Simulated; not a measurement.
# Zr3AgH4: one candidate of a structure search, part 2 of 2

Aim: relax a trial structure of Zr3AgH4 and see where it ends.

DFT PBE, scalar-relativistic, plane waves, PAW.

## Step 4: Spin check on a coarse mesh

Contents of input.yaml:

```yaml
crystal:
  lattice:
    - [4.494195083, 0.0, 0.0]
    - [0.0, 4.494195083, 0.0]
    - [0.0, 0.0, 4.494195083]
  atoms:
    - { symbol: Zr, position: [0.0, 0.5, 0.5], spin: 1.0 }
    - { symbol: Zr, position: [0.5, 0.0, 0.5], spin: 1.0 }
    - { symbol: Zr, position: [0.5, 0.5, 0.0], spin: 1.0 }
    - { symbol: Ag, position: [0.0, 0.0, 0.0] }
    - { symbol: H, position: [0.5, 0.0, 0.0] }
    - { symbol: H, position: [0.5, 0.5, 0.5] }
    - { symbol: H, position: [0.0, 0.0, 0.5] }
    - { symbol: H, position: [0.0, 0.5, 0.0] }
basis:
  ecutwfc: 420
kpoints:
  mp_grid: { grid: [4, 4, 4] }
hamiltonian:
  xc: pbe
scf:
  occupations: { method: gaussian, width: 0.1 }
  lower_state_search: "off"
output:
  forces: true
  stress: true
  eigenvalues: true
  populations: true
magnetization:
  spin_polarized: true
```

Command:

```bash
$ dft run input.yaml --threads 1 --pin off --max-ram 2048MiB --backend cpu --events-out ev --progress --plain --runs-dir out
```

The program printed, shortened:

```text
[...]
SCF converged after 14 iterations
Magnetization: -0.0000 μB (29.5000 up, 29.5000 down)
Absolute magnetization: 0.0000 μB (∫|ρ↑−ρ↓|, with the PAW one-centre terms)
Spin contamination: 0.0000 ħ² per cell (⟨S²⟩ above its minimum at these occupations)
[...]
Free energy (F): -20207.366867 eV
[...]
E sigma→0 (E₀):  -20207.351817 eV
Entropy (-TS):   -0.030099 eV (-3.762 meV/atom)
Fermi energy:    14.950333 eV
[...]
--- Forces (eV/Å), atoms counted from 1 ---
  atom   1  Zr     0.00000000    -0.00000000     0.00000000
  atom   2  Zr     0.00000000    -0.00000000     0.00000000
  atom   3  Zr    -0.00000000     0.00000000     0.00000000
  atom   4  Ag    -0.00000000    -0.00000000     0.00000000
  atom   5  H     -0.00000000    -0.00000000    -0.00000000
  atom   6  H      0.00000000     0.00000000     0.00000000
  atom   7  H      0.00000000    -0.00000000    -0.00000000
  atom   8  H      0.00000000    -0.00000000    -0.00000000
[...]
--- Stress (GPa, compression-positive) ---
        0.082580      -0.000000       0.000000
        0.000000       0.082580       0.000000
        0.000000       0.000000       0.082580
  P = ⅓ Tr σ = 0.0826 GPa (0.826 kbar)
--- Band table (eV; the first three rows and the last of 20) ---
[...]
--- Löwdin populations: 8 sites ---
  site symbol       q [e]    m [muB]
     0     Zr     11.9080    -0.0000
     1     Zr     11.9080    -0.0000
     2     Zr     11.9080    -0.0000
     3     Ag     18.3416    -0.0000
     4      H      1.1561     0.0000
     5      H      1.1159    -0.0000
     6      H      1.1561     0.0000
     7      H      1.1561     0.0000
  spilling = 0.005933 (of n_electrons = 59.000000)
```

Run time: 2.6 s. Hardware: 1 thread of AMD EPYC 9R45 (Zen 5), shared host; peak memory 0.45 GiB.

Site by site:

```csv
atom,Löwdin electrons
Zr1,11.91
Zr2,11.91
Zr3,11.91
Ag4,18.34
H5,1.16
H6,1.12
H7,1.16
H8,1.16
```

The Löwdin counts miss 0.35 of the 59 electrons, which the atomic orbitals do not span, so they are no charges.

The same cell is solved with trial moments on Zr. The largest site moment that stays is 0.00 μB and the cell's total 0.00 μB. The workflow keeps spin only above 0.25 μB on a site, so the next run goes without spin.

## Step 5: Relaxation on the finer mesh

The end of the coarse run is made exact in the group found at a tolerance of 0.06 Å and reduced to its primitive cell.

Contents of input.yaml:

```yaml
crystal:
  lattice:
    - [4.494195083, 0.0, 0.0]
    - [0.0, 4.494195083, 0.0]
    - [0.0, 0.0, 4.494195083]
  atoms:
    - { symbol: Zr, position: [0.0, 0.5, 0.5] }
    - { symbol: Zr, position: [0.5, 0.0, 0.5] }
    - { symbol: Zr, position: [0.5, 0.5, 0.0] }
    - { symbol: Ag, position: [0.0, 0.0, 0.0] }
    - { symbol: H, position: [0.5, 0.0, 0.0] }
    - { symbol: H, position: [0.5, 0.5, 0.5] }
    - { symbol: H, position: [0.0, 0.0, 0.5] }
    - { symbol: H, position: [0.0, 0.5, 0.0] }
basis:
  ecutwfc: 420
kpoints:
  mp_grid: { grid: [8, 8, 8] }
hamiltonian:
  xc: pbe
scf:
  occupations: { method: gaussian, width: 0.1 }
output:
  forces: true
  stress: true
  eigenvalues: true
relax:
  adjacent_minimum: "off"
  f_tol: 0.01
  max_steps: 80
  cell: { stress_tol: 0.05 }
```

Command:

```bash
$ dft run input.yaml --threads 1 --pin off --max-ram 2048MiB --backend cpu --events-out ev --progress --plain --runs-dir out
```

The program printed, shortened:

```text
Warning: RAYON_NUM_THREADS=1 ignored (pool sized by the plan → 1); use --threads N
[...]
Pseudopotentials: kind: paw
Pseudopotential: Zr, paw, valence charge 12, recommended cutoff 420 eV (normal), Zr.paw
Pseudopotential: Ag, paw, valence charge 19, recommended cutoff 420 eV (normal), Ag.paw
Pseudopotential: H, paw, valence charge 1, recommended cutoff 420 eV (normal), H.paw
Functional definition: PBE
[...]
Crystal: 8 atoms, lattice volume = 90.773 Å³
Basis set: ecut = 420 eV, 1791 PW (Γ), exchange–correlation on 64×64×64 points (8 copies of the dense FFT grid, shifted against one another)
Bands: 38, of which v1, the nominal top of the filled ones, is band 30 counted from 1 (29 counted from 0)
Symmetry: 48 space group operations
Space group: Pm-3m (ITA 221), of the structure as read, at distance tolerance 4.5e-5 Å
k-points: 35 of 512
[...]
  P = ⅓ Tr σ = -0.0004 GPa (-0.004 kbar)
--- Band table (eV; the first three rows and the last of 35) ---
[...]
--- Relaxed structure (3 steps of the walk, 2 accepted, 1 SCFs on fresh bases) ---
  F+E_penalty+E_count = -20207.31015083 eV   max|allowed force component| = 1.895e-29 eV/Å   (the final SCF, on the basis selected at the relaxed cell)
  cell:  # Å, volume = 90.8871 Å³
    - [4.496080252288576, 0.0, 0.0]
    - [1.2839532962581572e-34, 4.496080252288576, 0.0]
    - [0.0, 0.0, 4.496080252288576]
  atoms:
    - { symbol: Zr, position: [4.883942954751469e-47, 0.5, 0.5] }
    - { symbol: Zr, position: [0.5, -8.069091554059472e-48, 0.5] }
    - { symbol: Zr, position: [0.5, 0.5, -4.3644142996799666e-48] }
    - { symbol: Ag, position: [-1.9800358072080053e-46, 3.0906143122152314e-47, 3.461082037653183e-47] }
    - { symbol: H, position: [0.5, -1.6188932111603596e-47, -5.988382411188791e-48] }
    - { symbol: H, position: [0.5, 0.5, 0.5] }
    - { symbol: H, position: [-1.2005311136837697e-46, -2.3852031637785864e-48, 0.5] }
    - { symbol: H, position: [-1.216776134269472e-46, 0.5, -4.3644142996799666e-48] }
```

It took 9.1 s on 1 thread of AMD EPYC 9R45 (Zen 5), shared host; peak memory 0.49 GiB.

Step by step:

```
step  energy from step 1 (eV/cell)  largest force component (eV/Å)  pressure (GPa)  volume (Å³)
   1                        0.0000                          0.0000            0.15        90.77
   2                        0.0009                          0.0000           -0.51        91.27
   3                        0.0000                          0.0000            0.00        90.89
   4                       -0.0001                          0.0000            0.00        90.89
```

Step 1 is the start. Step 4 repeats the geometry before it on a plane-wave basis chosen anew for that cell, so its energy need not be comparable with the rows above. Step 2 was tried and not accepted.

|  | before | after | change |
| --- | --- | --- | --- |
| a (Å) | 4.494 | 4.496 | 0.0 % |
| b (Å) | 4.494 | 4.496 | 0.0 % |
| c (Å) | 4.494 | 4.496 | 0.0 % |
| volume (Å³/atom) | 11.35 | 11.36 | +0.1 % |
| shortest distance (Å) | 2.247 | 2.248 | 0.0 % |
| space group (0.01 Å) | Pm-3m | Pm-3m | same |

The run keeps the 48 symmetry operations of the start, so it could not have lowered the symmetry.

## Step 6: Changing settings: mixing.algorithm broyden, mixing.beta 0.9, mixing.ndim 8

input.yaml: that of step 5 with these lines changed.

```diff
@@ -2,5 +2,5 @@
   lattice:
-    - [4.494195083, 0.0, 0.0]
-    - [0.0, 4.494195083, 0.0]
-    - [0.0, 0.0, 4.494195083]
+    - [4.4960802523, 0.0, 0.0]
+    - [0.0, 4.4960802523, 0.0]
+    - [0.0, 0.0, 4.4960802523]
   atoms:
@@ -22,10 +22,6 @@
   occupations: { method: gaussian, width: 0.1 }
+  mixing: { algorithm: broyden, beta: 0.9, ndim: 8 }
 output:
   forces: true
+  eigenvalues: true
   stress: true
-  eigenvalues: true
-relax:
-  adjacent_minimum: "off"
-  f_tol: 0.01
-  max_steps: 80
-  cell: { stress_tol: 0.05 }
```

Command:

```bash
$ dft run input.yaml --threads 1 --pin off --max-ram 2048MiB --backend cpu --events-out ev --progress --plain --runs-dir out
```

The program printed, shortened:

```text
Warning: RAYON_NUM_THREADS=1 ignored (pool sized by the plan → 1); use --threads N
[...]
Pseudopotentials: kind: paw
Pseudopotential: Zr, paw, valence charge 12, recommended cutoff 420 eV (normal), Zr.paw
Pseudopotential: Ag, paw, valence charge 19, recommended cutoff 420 eV (normal), Ag.paw
Pseudopotential: H, paw, valence charge 1, recommended cutoff 420 eV (normal), H.paw
Functional definition: PBE
[...]
Crystal: 8 atoms, lattice volume = 90.887 Å³
Basis set: ecut = 420 eV, 1791 PW (Γ), exchange–correlation on 64×64×64 points (8 copies of the dense FFT grid, shifted against one another)
Bands: 38, of which v1, the nominal top of the filled ones, is band 30 counted from 1 (29 counted from 0)
Symmetry: 48 space group operations
Space group: Pm-3m (ITA 221), of the structure as read, at distance tolerance 4.5e-5 Å
k-points: 35 of 512
[...]
Free energy (F): -20207.310151 eV
[...]
E sigma→0 (E₀):  -20207.290861 eV
Entropy (-TS):   -0.038580 eV (-4.822 meV/atom)
Fermi energy:    15.008480 eV
[...]
--- Forces (eV/Å), atoms counted from 1 ---
  atom   1  Zr     0.00000000     0.00000000     0.00000000
  atom   2  Zr     0.00000000    -0.00000000     0.00000000
  atom   3  Zr     0.00000000    -0.00000000    -0.00000000
  atom   4  Ag    -0.00000000     0.00000000    -0.00000000
  atom   5  H      0.00000000    -0.00000000     0.00000000
  atom   6  H      0.00000000     0.00000000     0.00000000
  atom   7  H      0.00000000     0.00000000     0.00000000
  atom   8  H      0.00000000     0.00000000     0.00000000
[...]
--- Stress (GPa, compression-positive) ---
       -0.000536      -0.000000       0.000000
        0.000000      -0.000536       0.000000
        0.000000       0.000000      -0.000536
  P = ⅓ Tr σ = -0.0005 GPa (-0.005 kbar)
--- Band table (eV; the first three rows and the last of 35) ---
[...]
```

Run time: 2.1 s. Hardware: 1 thread of AMD EPYC 9R45 (Zen 5), shared host; peak memory 0.46 GiB.

| run | ending | energy change | pressure (GPa) | gap (eV) | force (eV/Å) | cycles | time |
| --- | --- | --- | --- | --- | --- | --- | --- |
| step 5 | converged | 0 | 0.0 | 0.00 | 0.00 | - | 9.1 s |
| variant | converged | 0.0 meV/atom | 0.0 | 0.00 | 0.00 | 7 | 2.1 s |

With the changed mixing the energy agrees within 0.5 meV/atom.

## Step 7: Summary of results

The summary covers parts 1 to 2. Changes of volume or cell count from the first structure of part 1.

| quantity | value |
| --- | --- |
| symmetry at the end (tolerance 0.05 Å) | space group Pm-3m (No. 221) |
| conventional cell | a = 4.496 Å, b = 4.496 Å, c = 4.496 Å, α = 90.00°, β = 90.00°, γ = 90.00° |
| volume | 11.36 Å³/atom |
| energy over the elements (uncorrected; H, N, O, F and Cl as molecules) | -0.22 eV/atom |
| gap on the mesh | none (metal) |

**Reading.** The space group Pm-3m (No. 221) is kept, and the volume per atom grows by 9.9 % from the first guess. It lies below the elements, which doesn't yet make it stable: competing phases were not computed in this session. No finished test with a distortion of lower symmetry is shown, so the end may be a saddle point. Other magnetic orders were not searched.
